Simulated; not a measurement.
**Si: symmetry broken, then relaxed and further scans**

The task, for Si: relax the cell and disturb the structure and relax it again.

Program: an electronic-structure code. Level of theory: DFT r2SCAN, scalar-relativistic, plane waves, PAW. These are calculated values, not measurements.

**Experimental background.**

Raman lines of Si-III (BC8 silicon)

In Si-III, the body-centred cubic BC8 phase (space group $Ia\bar{3}$), each atom keeps four covalent neighbours in a distorted tetrahedron, and symmetry allows five Raman lines. The phase is metastable at ambient pressure, and the lines here come from material left by indentation, not from single crystals.

In nanoindented Si(100), micro-Raman spectra excited at 514.5 nm show Si-III peaks around $166$, $377$, $386$ and $438\ \mathrm{cm^{-1}}$ [1]. In micro-indented slices of lightly and heavily B-doped silicon, excited at 532 nm, peaks at $382$ and $435\ \mathrm{cm^{-1}}$ are assigned to the same phase [2]. The $382\ \mathrm{cm^{-1}}$ peak falls between the close pair of the first study and may be that pair unresolved; the upper lines differ by $3\ \mathrm{cm^{-1}}$.

Both sets of spectra also contain lines of Si-XII and Si-I [1, 2]. In the nanoindented samples the Si-I line is raised by compressive stress [1], which may also displace the Si-III lines. Against a static harmonic calculation, anharmonicity should lower the modes near $400\ \mathrm{cm^{-1}}$ by roughly a few $\mathrm{cm^{-1}}$, comparable to the differences between the two studies.

Sources

[1] "Carrier mediated reduction of stiffness in nanoindented crystalline Si(100)" (2016, arXiv:1605.03285)
[2] "Unveiling hole-facilitated amorphisation in pressure-induced phase transformation of silicon" (2024, arXiv:2412.04732)

The runs below aren't set against these values.

## 1. The structure to begin with

Symmetry: Ia-3, No. 206, cubic system. Conventional cell: a = 6.622 Å, b = 6.622 Å, c = 6.622 Å, α = 90.00°, β = 90.00°, γ = 90.00°. Si (site symmetry 3) has 4 Si at 2.36 to 2.38 Å in its first shell of neighbours.

Coordinates:

```cif
data_structure
_symmetry_space_group_name_H-M 'Ia-3'
_symmetry_Int_Tables_number 206
_cell_length_a 6.6218
_cell_length_b 6.6218
_cell_length_c 6.6218
_cell_angle_alpha 90.000
_cell_angle_beta 90.000
_cell_angle_gamma 90.000
_cell_volume 290.35
loop_
_atom_site_label
_atom_site_type_symbol
_atom_site_symmetry_multiplicity
_atom_site_Wyckoff_symbol
_atom_site_fract_x
_atom_site_fract_y
_atom_site_fract_z
_atom_site_occupancy
Si1 Si 16 c 0.10300 0.10300 0.10300 1
```

The structure comes from the Crystallography Open Database.

## 2. A first look at the start

input.yaml

```yaml
crystal:
  lattice:
    - [-3.3109, 3.3109, 3.3109]
    - [3.3109, -3.3109, 3.3109]
    - [3.3109, 3.3109, -3.3109]
  atoms:
    - { symbol: Si, position: [0.206, 0.206, 0.206] }
    - { symbol: Si, position: [0.5, 0.0, 0.294] }
    - { symbol: Si, position: [0.294, 0.5, 0.0] }
    - { symbol: Si, position: [0.0, 0.294, 0.5] }
    - { symbol: Si, position: [0.794, 0.794, 0.794] }
    - { symbol: Si, position: [0.5, 0.0, 0.706] }
    - { symbol: Si, position: [0.706, 0.5, 0.0] }
    - { symbol: Si, position: [0.0, 0.706, 0.5] }
basis:
  ecutwfc: 500
kpoints:
  mp_grid: { grid: [4, 4, 4] }
hamiltonian:
  xc: r2scan
scf:
  occupations: { method: gaussian, width: 0.1 }
output:
  forces: true
  stress: true
  eigenvalues: true
```

Command:

```bash
dft run input.yaml --threads 2 --pin off --max-ram 5120MiB --backend cpu --events-out ev --progress --plain --runs-dir out
```

What it wrote (excerpt; [...] marks lines left out):

```text
[...]
SCF converged after 6 iterations
Free energy (F): -5110.996910 eV
[...]
E sigma→0 (E₀):  -5110.993564 eV
Entropy (-TS):   -0.006691 eV (-0.836 meV/atom)
Fermi energy:    7.790385 eV
[...]
--- Forces (eV/Å), atoms counted from 1 ---
  atom   1  Si    -0.20063061    -0.20063061    -0.20063061
  atom   2  Si     0.20063061     0.20063061    -0.20063061
  atom   3  Si    -0.20063061     0.20063061     0.20063061
  atom   4  Si     0.20063061    -0.20063061     0.20063061
  atom   5  Si     0.20063061     0.20063061     0.20063061
  atom   6  Si    -0.20063061    -0.20063061     0.20063061
  atom   7  Si     0.20063061    -0.20063061    -0.20063061
  atom   8  Si    -0.20063061     0.20063061    -0.20063061
[...]
--- Stress (GPa, compression-positive) ---
        0.165959       0.000000      -0.000000
        0.000000       0.165959      -0.000000
        0.000000      -0.000000       0.165959
  P = ⅓ Tr σ = 0.1660 GPa (1.660 kbar)
--- Band table (eV; the first three rows and the last of 8) ---
  k-point 0: bands = ["-5.7374", "-1.1769", "-0.6978", "-0.6978", "-0.6978", "0.8458", "0.8458", "0.8458", "2.3907", "2.3907", "3.3003", "3.3003", "3.3003", "5.9998", "5.9998", "6.7658", "9.6026", "9.6026", "9.6026", "11.6533", "11.6533", "11.6533", "13.3038", "13.3038"]
[...]
```

Run time: 3.8 s. Hardware: 2 threads of Intel Xeon Platinum 8259CL at 2.50GHz (Skylake/Cascade Lake), shared host; peak memory 0.82 GiB.

The probe gives pressure 0.2 GPa, largest force 0.35 eV/Å, gap on this mesh none (metal). By this gap the next run takes a mesh of 8×8×8.

(Part 1 of 4 ends here.)
